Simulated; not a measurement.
# GeSO (triplet): geometry optimisation

Aim: relax a generated start of GeSO (triplet) and see which bonds hold.

Program: an electronic-structure code, Gaussian basis. Level of theory: UKS PBE0/def2-TZVP. These are calculated values, not measurements.

## Step 1: Where the work starts

3 atoms, charge 0, spin multiplicity 3.

Atoms are counted from 1 here; the program's logs count them from 0.

Bond lengths: Ge1–O2 1.580 Å.

As a file:

```xyz
3
GeOS
Ge   -1.81768   -0.10642   -0.00148
O    -0.29560    0.31803    0.00254
S     2.11328   -0.21161   -0.00106
```

The start was built by rule and, where that kept it together, relaxed with GFN2-xTB. Sticks and bond lists go by distance. No spin-orbit coupling is included. 

## Step 2: The run

File in.yaml:

```yaml
crystal:
  periodic: [false, false, false]
  atoms:
    - {symbol: Ge, position_ang: [-1.817677, -0.106422, -0.001481]}
    - {symbol: O, position_ang: [-0.295602, 0.318030, 0.002542]}
    - {symbol: S, position_ang: [2.113279, -0.211608, -0.001060]}
basis:
  gaussian: {orbitals: def2-TZVP}
magnetization: {spin_polarized: true, initial_magnetization: 2}
hamiltonian: {xc: pbe0}
relax: {f_tol: 0.004, max_steps: 80}
```

Command:

```sh
$ dft run in.yaml --threads 1 --pin off --events-out ev --progress --plain --max-ram 2176MiB
```

The program printed:

```text
Functional definition: PBE0
  name "PBE0"
  cite "Adamo & Barone, J. Chem. Phys. 110, 6158 (1999) doi:10.1063/1.478522"
  cite "Perdew, Burke & Ernzerhof, Phys. Rev. Lett. 77, 3865 (1996) doi:10.1103/PhysRevLett.77.3865"
  parent pbe
  parameter a = 0.25
  parameter kappa = 0.804
  parameter beta = 0.06672455060314922
  exchange = (1 - a)*pbe_x(kappa = kappa, mu = beta*pi^2/3) + a*exact_x
  correlation = pbe_c(beta = beta)
823 factors; their error is unknown
mean field evaluation 1: about -69377.0494 eV, gradient 4.8e1 eV
mean field evaluation 2: about -69267.7724 eV, gradient 1.4e2 eV
mean field evaluation 4: about -69385.6604 eV, gradient 4.4e0 eV
mean field evaluation 8: about -69385.7095 eV, gradient 1.2e-1 eV
mean field evaluation 16: about -69386.0169 eV, gradient 3.2e-3 eV
mean field evaluation 32: about -69386.0169 eV, gradient 2.2e-8 eV
mean field -69386.01685285 eV, -2549.8890878106 hartree, gradient 3.4e-11 eV, S^2 2.005452; 3 other end points of the search recorded, 0 dependent functions left out
the calculation of the forces begins
reference -69386.01687612 eV, -2549.8890886660 hartree; 29, 27 occupied and 87, 89 virtual orbitals, 823 factors
relax step   1: F+E_penalty+E_count = -69386.01685285 eV  Δ(F+E_penalty+E_count) = +0.000e0 eV  max|allowed force component| = 2.614e0 eV/Å  Δτ_max = 0.0000 Å  (199 SCF iters, accepted)
these checks for a lower state are left out or cut short: starts, cluster_reference, orbital_swaps, neighbouring_geometries, increment
823 factors; their error is unknown
mean field evaluation 64: about -69386.1154 eV, gradient 1.4e-5 eV
mean field -69386.11536547 eV, -2549.8927080829 hartree, gradient 2.3e-6 eV, S^2 2.005212; 0 other end points of the search recorded, 0 dependent functions left out
the calculation of the forces begins
reference -69386.11538913 eV, -2549.8927089522 hartree; 29, 27 occupied and 87, 89 virtual orbitals, 823 factors
relax step   2: F+E_penalty+E_count = -69386.11536547 eV  Δ(F+E_penalty+E_count) = -9.851e-2 eV  max|allowed force component| = 8.055e-1 eV/Å  Δτ_max = 0.1124 Å  (62 SCF iters, accepted)
these checks for a lower state are left out or cut short: starts, cluster_reference, orbital_swaps, neighbouring_geometries, increment
823 factors; their error is unknown
mean field -69386.13310819 eV, -2549.8933601159 hartree, gradient 8.4e-6 eV, S^2 2.005121; 0 other end points of the search recorded, 0 dependent functions left out
the calculation of the forces begins
reference -69386.13313206 eV, -2549.8933609931 hartree; 29, 27 occupied and 87, 89 virtual orbitals, 823 factors
relax step   3: F+E_penalty+E_count = -69386.13310819 eV  Δ(F+E_penalty+E_count) = -1.774e-2 eV  max|allowed force component| = 1.592e-1 eV/Å  Δτ_max = 0.0650 Å  (57 SCF iters, accepted)
these checks for a lower state are left out or cut short: starts, cluster_reference, orbital_swaps, neighbouring_geometries, increment
823 factors; their error is unknown
mean field -69386.13595478 eV, -2549.8934647261 hartree, gradient 4.0e-6 eV, S^2 2.005079; 0 other end points of the search recorded, 0 dependent functions left out
the calculation of the forces begins
reference -69386.13597878 eV, -2549.8934656080 hartree; 29, 27 occupied and 87, 89 virtual orbitals, 823 factors
relax step   4: F+E_penalty+E_count = -69386.13595478 eV  Δ(F+E_penalty+E_count) = -2.847e-3 eV  max|allowed force component| = 2.204e-1 eV/Å  Δτ_max = 0.0489 Å  (61 SCF iters, accepted)
these checks for a lower state are left out or cut short: starts, cluster_reference, orbital_swaps, neighbouring_geometries, increment
823 factors; their error is unknown
mean field evaluation 96: about -69386.1378 eV, gradient 1.3e-1 eV
mean field -69386.13816791 eV, -2549.8935460572 hartree, gradient 8.4e-6 eV, S^2 2.005052; 0 other end points of the search recorded, 0 dependent functions left out
the calculation of the forces begins
reference -69386.13819192 eV, -2549.8935469394 hartree; 29, 27 occupied and 87, 89 virtual orbitals, 823 factors
relax step   5: F+E_penalty+E_count = -69386.13816791 eV  Δ(F+E_penalty+E_count) = -2.213e-3 eV  max|allowed force component| = 2.056e-2 eV/Å  Δτ_max = 0.0610 Å  (58 SCF iters, accepted)
these checks for a lower state are left out or cut short: starts, cluster_reference, orbital_swaps, neighbouring_geometries, increment
823 factors; their error is unknown
mean field -69386.13889268 eV, -2549.8935726920 hartree, gradient 2.1e-6 eV, S^2 2.005052; 0 other end points of the search recorded, 0 dependent functions left out
the calculation of the forces begins
reference -69386.13891665 eV, -2549.8935735729 hartree; 29, 27 occupied and 87, 89 virtual orbitals, 823 factors
relax step   6: F+E_penalty+E_count = -69386.13889268 eV  Δ(F+E_penalty+E_count) = -7.248e-4 eV  max|allowed force component| = 6.554e-2 eV/Å  Δτ_max = 0.0313 Å  (62 SCF iters, accepted)
these checks for a lower state are left out or cut short: starts, cluster_reference, orbital_swaps, neighbouring_geometries, increment
823 factors; their error is unknown
mean field evaluation 128: about -69386.1379 eV, gradient 2.0e-5 eV
mean field -69386.13788703 eV, -2549.8935357348 hartree, gradient 9.5e-6 eV, S^2 2.005079; 0 other end points of the search recorded, 0 dependent functions left out
the calculation of the forces begins
reference -69386.13791103 eV, -2549.8935366167 hartree; 29, 27 occupied and 87, 89 virtual orbitals, 823 factors
relax step   7: F+E_penalty+E_count = -69386.13788703 eV  Δ(F+E_penalty+E_count) = +1.006e-3 eV  max|allowed force component| = 4.894e-1 eV/Å  Δτ_max = 0.1134 Å  (66 SCF iters, rejected (line search))
these checks for a lower state are left out or cut short: starts, cluster_reference, orbital_swaps, neighbouring_geometries, increment
823 factors; their error is unknown
mean field -69386.14057280 eV, -2549.8936344350 hartree, gradient 6.6e-6 eV, S^2 2.005066; 0 other end points of the search recorded, 0 dependent functions left out
the calculation of the forces begins
reference -69386.14059669 eV, -2549.8936353131 hartree; 29, 27 occupied and 87, 89 virtual orbitals, 823 factors
relax step   8: F+E_penalty+E_count = -69386.14057280 eV  Δ(F+E_penalty+E_count) = -1.680e-3 eV  max|allowed force component| = 4.159e-2 eV/Å  Δτ_max = 0.0567 Å  (63 SCF iters, accepted)
these checks for a lower state are left out or cut short: starts, cluster_reference, orbital_swaps, neighbouring_geometries, increment
823 factors; their error is unknown
mean field evaluation 160: about -69386.1381 eV, gradient 9.3e-6 eV
mean field -69386.13808006 eV, -2549.8935428285 hartree, gradient 9.3e-6 eV, S^2 2.005145; 0 other end points of the search recorded, 0 dependent functions left out
the calculation of the forces begins
reference -69386.13810404 eV, -2549.8935437097 hartree; 29, 27 occupied and 87, 89 virtual orbitals, 823 factors
relax step   9: F+E_penalty+E_count = -69386.13808006 eV  Δ(F+E_penalty+E_count) = +2.493e-3 eV  max|allowed force component| = 6.319e-1 eV/Å  Δτ_max = 0.0976 Å  (64 SCF iters, rejected (line search))
these checks for a lower state are left out or cut short: starts, cluster_reference, orbital_swaps, neighbouring_geometries, increment
823 factors; their error is unknown
mean field -69386.14231927 eV, -2549.8936986166 hartree, gradient 9.1e-6 eV, S^2 2.005103; 0 other end points of the search recorded, 0 dependent functions left out
the calculation of the forces begins
reference -69386.14234309 eV, -2549.8936994922 hartree; 29, 27 occupied and 87, 89 virtual orbitals, 823 factors
relax step  10: F+E_penalty+E_count = -69386.14231927 eV  Δ(F+E_penalty+E_count) = -1.746e-3 eV  max|allowed force component| = 1.645e-1 eV/Å  Δτ_max = 0.0478 Å  (59 SCF iters, accepted)
these checks for a lower state are left out or cut short: starts, cluster_reference, orbital_swaps, neighbouring_geometries, increment
823 factors; their error is unknown
mean field -69386.14476309 eV, -2549.8937884255 hartree, gradient 9.3e-6 eV, S^2 2.005162; 0 other end points of the search recorded, 0 dependent functions left out
the calculation of the forces begins
reference -69386.14478690 eV, -2549.8937893004 hartree; 29, 27 occupied and 87, 89 virtual orbitals, 823 factors
relax step  11: F+E_penalty+E_count = -69386.14476309 eV  Δ(F+E_penalty+E_count) = -2.444e-3 eV  max|allowed force component| = 1.846e-1 eV/Å  Δτ_max = 0.0490 Å  (59 SCF iters, accepted)
these checks for a lower state are left out or cut short: starts, cluster_reference, orbital_swaps, neighbouring_geometries, increment
823 factors; their error is unknown
mean field evaluation 192: about -69386.1497 eV, gradient 4.0e-3 eV
mean field -69386.14966935 eV, -2549.8939687272 hartree, gradient 5.6e-6 eV, S^2 2.005321; 0 other end points of the search recorded, 0 dependent functions left out
the calculation of the forces begins
reference -69386.14969322 eV, -2549.8939696044 hartree; 29, 27 occupied and 87, 89 virtual orbitals, 823 factors
relax step  12: F+E_penalty+E_count = -69386.14966935 eV  Δ(F+E_penalty+E_count) = -4.906e-3 eV  max|allowed force component| = 2.525e-1 eV/Å  Δτ_max = 0.0733 Å  (62 SCF iters, accepted)
these checks for a lower state are left out or cut short: starts, cluster_reference, orbital_swaps, neighbouring_geometries, increment
823 factors; their error is unknown
mean field -69386.16088993 eV, -2549.8943810757 hartree, gradient 5.2e-6 eV, S^2 2.005921; 0 other end points of the search recorded, 0 dependent functions left out
the calculation of the forces begins
reference -69386.16091352 eV, -2549.8943819428 hartree; 29, 27 occupied and 87, 89 virtual orbitals, 823 factors
relax step  13: F+E_penalty+E_count = -69386.16088993 eV  Δ(F+E_penalty+E_count) = -1.122e-2 eV  max|allowed force component| = 4.954e-1 eV/Å  Δτ_max = 0.1109 Å  (68 SCF iters, accepted)
these checks for a lower state are left out or cut short: starts, cluster_reference, orbital_swaps, neighbouring_geometries, increment
823 factors; their error is unknown
mean field evaluation 224: about -69386.1970 eV, gradient 1.5e-5 eV
mean field -69386.19698228 eV, -2549.8957074452 hartree, gradient 1.4e-6 eV, S^2 2.008840; 0 other end points of the search recorded, 0 dependent functions left out
the calculation of the forces begins
reference -69386.19700479 eV, -2549.8957082726 hartree; 29, 27 occupied and 87, 89 virtual orbitals, 823 factors
relax step  14: F+E_penalty+E_count = -69386.19698228 eV  Δ(F+E_penalty+E_count) = -3.609e-2 eV  max|allowed force component| = 8.638e-1 eV/Å  Δτ_max = 0.1647 Å  (69 SCF iters, accepted)
these checks for a lower state are left out or cut short: starts, cluster_reference, orbital_swaps, neighbouring_geometries, increment
823 factors; their error is unknown
mean field -69386.28155225 eV, -2549.8988153343 hartree, gradient 9.7e-6 eV, S^2 2.014506; 0 other end points of the search recorded, 0 dependent functions left out
the calculation of the forces begins
reference -69386.28157437 eV, -2549.8988161471 hartree; 29, 27 occupied and 87, 89 virtual orbitals, 823 factors
relax step  15: F+E_penalty+E_count = -69386.28155225 eV  Δ(F+E_penalty+E_count) = -8.457e-2 eV  max|allowed force component| = 7.804e-1 eV/Å  Δτ_max = 0.1594 Å  (68 SCF iters, accepted)
these checks for a lower state are left out or cut short: starts, cluster_reference, orbital_swaps, neighbouring_geometries, increment
823 factors; their error is unknown
mean field evaluation 256: about -69386.3895 eV, gradient 1.1e-5 eV
mean field -69386.38948165 eV, -2549.9027816666 hartree, gradient 1.1e-5 eV, S^2 2.019427; 0 other end points of the search recorded, 0 dependent functions left out
the calculation of the forces begins
reference -69386.38950332 eV, -2549.9027824630 hartree; 29, 27 occupied and 87, 89 virtual orbitals, 823 factors
relax step  16: F+E_penalty+E_count = -69386.38948165 eV  Δ(F+E_penalty+E_count) = -1.079e-1 eV  max|allowed force component| = 6.033e-1 eV/Å  Δτ_max = 0.1035 Å  (60 SCF iters, accepted)
these checks for a lower state are left out or cut short: starts, cluster_reference, orbital_swaps, neighbouring_geometries, increment
823 factors; their error is unknown
mean field -69386.55526336 eV, -2549.9088740321 hartree, gradient 1.3e-5 eV, S^2 2.024577; 0 other end points of the search recorded, 0 dependent functions left out
the calculation of the forces begins
reference -69386.55528431 eV, -2549.9088748019 hartree; 29, 27 occupied and 87, 89 virtual orbitals, 823 factors
relax step  17: F+E_penalty+E_count = -69386.55526336 eV  Δ(F+E_penalty+E_count) = -1.658e-1 eV  max|allowed force component| = 7.308e-1 eV/Å  Δτ_max = 0.1438 Å  (64 SCF iters, accepted)
these checks for a lower state are left out or cut short: starts, cluster_reference, orbital_swaps, neighbouring_geometries, increment
823 factors; their error is unknown
mean field -69386.73661005 eV, -2549.9155384000 hartree, gradient 9.3e-6 eV, S^2 2.029400; 0 other end points of the search recorded, 0 dependent functions left out
the calculation of the forces begins
reference -69386.73663013 eV, -2549.9155391381 hartree; 29, 27 occupied and 87, 89 virtual orbitals, 823 factors
relax step  18: F+E_penalty+E_count = -69386.73661005 eV  Δ(F+E_penalty+E_count) = -1.813e-1 eV  max|allowed force component| = 1.171e0 eV/Å  Δτ_max = 0.1607 Å  (63 SCF iters, accepted)
these checks for a lower state are left out or cut short: starts, cluster_reference, orbital_swaps, neighbouring_geometries, increment
823 factors; their error is unknown
mean field evaluation 288: about -69386.7678 eV, gradient 1.9e-5 eV
mean field -69386.76778366 eV, -2549.9166840092 hartree, gradient 1.9e-5 eV, S^2 2.035196; 0 other end points of the search recorded, 0 dependent functions left out
the calculation of the forces begins
reference -69386.76780364 eV, -2549.9166847432 hartree; 29, 27 occupied and 87, 89 virtual orbitals, 823 factors
relax step  19: F+E_penalty+E_count = -69386.76778366 eV  Δ(F+E_penalty+E_count) = -3.117e-2 eV  max|allowed force component| = 2.378e-1 eV/Å  Δτ_max = 0.0360 Å  (56 SCF iters, accepted)
these checks for a lower state are left out or cut short: starts, cluster_reference, orbital_swaps, neighbouring_geometries, increment
823 factors; their error is unknown
mean field -69386.76892113 eV, -2549.9167258103 hartree, gradient 1.7e-5 eV, S^2 2.039148; 0 other end points of the search recorded, 0 dependent functions left out
the calculation of the forces begins
reference -69386.76894095 eV, -2549.9167265386 hartree; 29, 27 occupied and 87, 89 virtual orbitals, 823 factors
relax step  20: F+E_penalty+E_count = -69386.76892113 eV  Δ(F+E_penalty+E_count) = -1.137e-3 eV  max|allowed force component| = 2.661e-1 eV/Å  Δτ_max = 0.0391 Å  (59 SCF iters, accepted)
these checks for a lower state are left out or cut short: starts, cluster_reference, orbital_swaps, neighbouring_geometries, increment
823 factors; their error is unknown
mean field -69386.77262517 eV, -2549.9168619312 hartree, gradient 2.1e-5 eV, S^2 2.037537; 0 other end points of the search recorded, 0 dependent functions left out
the calculation of the forces begins
reference -69386.77264503 eV, -2549.9168626611 hartree; 29, 27 occupied and 87, 89 virtual orbitals, 823 factors
relax step  21: F+E_penalty+E_count = -69386.77262517 eV  Δ(F+E_penalty+E_count) = -3.704e-3 eV  max|allowed force component| = 2.359e-2 eV/Å  Δτ_max = 0.0182 Å  (62 SCF iters, accepted)
these checks for a lower state are left out or cut short: starts, cluster_reference, orbital_swaps, neighbouring_geometries, increment
823 factors; their error is unknown
mean field evaluation 320: about -69386.7727 eV, gradient 1.6e-5 eV
mean field -69386.77266429 eV, -2549.9168633691 hartree, gradient 1.6e-5 eV, S^2 2.037485; 0 other end points of the search recorded, 0 dependent functions left out
the calculation of the forces begins
reference -69386.77268417 eV, -2549.9168640994 hartree; 29, 27 occupied and 87, 89 virtual orbitals, 823 factors
relax step  22: F+E_penalty+E_count = -69386.77266429 eV  Δ(F+E_penalty+E_count) = -3.913e-5 eV  max|allowed force component| = 1.470e-2 eV/Å  Δτ_max = 0.0044 Å  (67 SCF iters, accepted)
these checks for a lower state are left out or cut short: starts, cluster_reference, orbital_swaps, neighbouring_geometries, increment
823 factors; their error is unknown
mean field -69386.77267623 eV, -2549.9168638076 hartree, gradient 1.9e-5 eV, S^2 2.037497; 0 other end points of the search recorded, 0 dependent functions left out
the calculation of the forces begins
reference -69386.77269610 eV, -2549.9168645378 hartree; 29, 27 occupied and 87, 89 virtual orbitals, 823 factors
relax step  23: F+E_penalty+E_count = -69386.77267623 eV  Δ(F+E_penalty+E_count) = -1.193e-5 eV  max|allowed force component| = 2.897e-4 eV/Å  Δτ_max = 0.0014 Å  (53 SCF iters, accepted)
823 factors; their error is unknown
mean field evaluation 352: about -69386.3481 eV, gradient 2.2e-3 eV
mean field -69386.77267623 eV, -2549.9168638076 hartree, gradient 1.9e-5 eV, S^2 2.037497; 5 other end points of the search recorded, 0 dependent functions left out
the calculation of the forces begins
reference -69386.77269610 eV, -2549.9168645378 hartree; 29, 27 occupied and 87, 89 virtual orbitals, 823 factors
Total energy: -69386.77269610 eV, -2549.9168645378 hartree
Atom 0 at    -0.934239    -0.603837    -0.005318 Å, force     0.000133     0.000290     0.000002 eV/Å
Atom 1 at    -0.451279     1.055172     0.008607 Å, force    -0.000129    -0.000249    -0.000002 eV/Å
Atom 2 at     1.385517    -0.451336    -0.003289 Å, force    -0.000004    -0.000041    -0.000000 eV/Å
Dipole moment:    -0.217741    -0.465889    -0.003938 e Å
```

Wall time 3.7 min (1 thread of Intel Xeon Platinum 8488C, shared host); peak memory 0.45 GiB.

Relaxation path: (the energy doesn't fall at every step)

```csv
step,energy from step 1 (eV),largest force component (eV/Å)
1,0.0000,2.6141
2,-0.0985,0.8055
3,-0.1163,0.1592
4,-0.1191,0.2204
5,-0.1213,0.0206
6,-0.1220,0.0655
7,-0.1210,0.4894
8,-0.1237,0.0416
9,-0.1212,0.6319
10,-0.1255,0.1645
11,-0.1279,0.1846
12,-0.1328,0.2525
13,-0.1440,0.4954
14,-0.1801,0.8638
15,-0.2647,0.7804
16,-0.3726,0.6033
17,-0.5384,0.7308
18,-0.7198,1.1714
19,-0.7509,0.2378
20,-0.7521,0.2661
21,-0.7558,0.0236
22,-0.7558,0.0147
23,-0.7558,0.0003
```

Distances of close pairs at the start and the end, largest changes first:

```csv
bond,before (Å),after (Å),change (Å)
Ge1–S3,3.932,2.325,-1.608
Ge1–O2,1.580,1.728,+0.148
```

Mulliken charges at the end point, from the report:

```csv
atom,value (e)
Ge1,0.47
O2,-0.37
S3,-0.11
```

At the end: Bond lengths: Ge1–O2 1.728 Å, Ge1–S3 2.325 Å. Angles: O2–Ge1–S3 70.0°.

## Step 3: What came out

| quantity | value |
| --- | --- |
| steps | 23 |
| energy gained | 0.756 eV |
| shift from the start (rms) | 0.852 Å |
| total energy | -69386.7727 eV |
| dipole moment | 2.47 D |
| ⟨S²⟩ | 2.037 |

In words: By distance, Ge1–S3 formed. Ge1–S3 went from 3.932 to 2.325 Å. No vibrations were run, so this is a stationary point, not a proven minimum, and this spin need not be the ground state's.
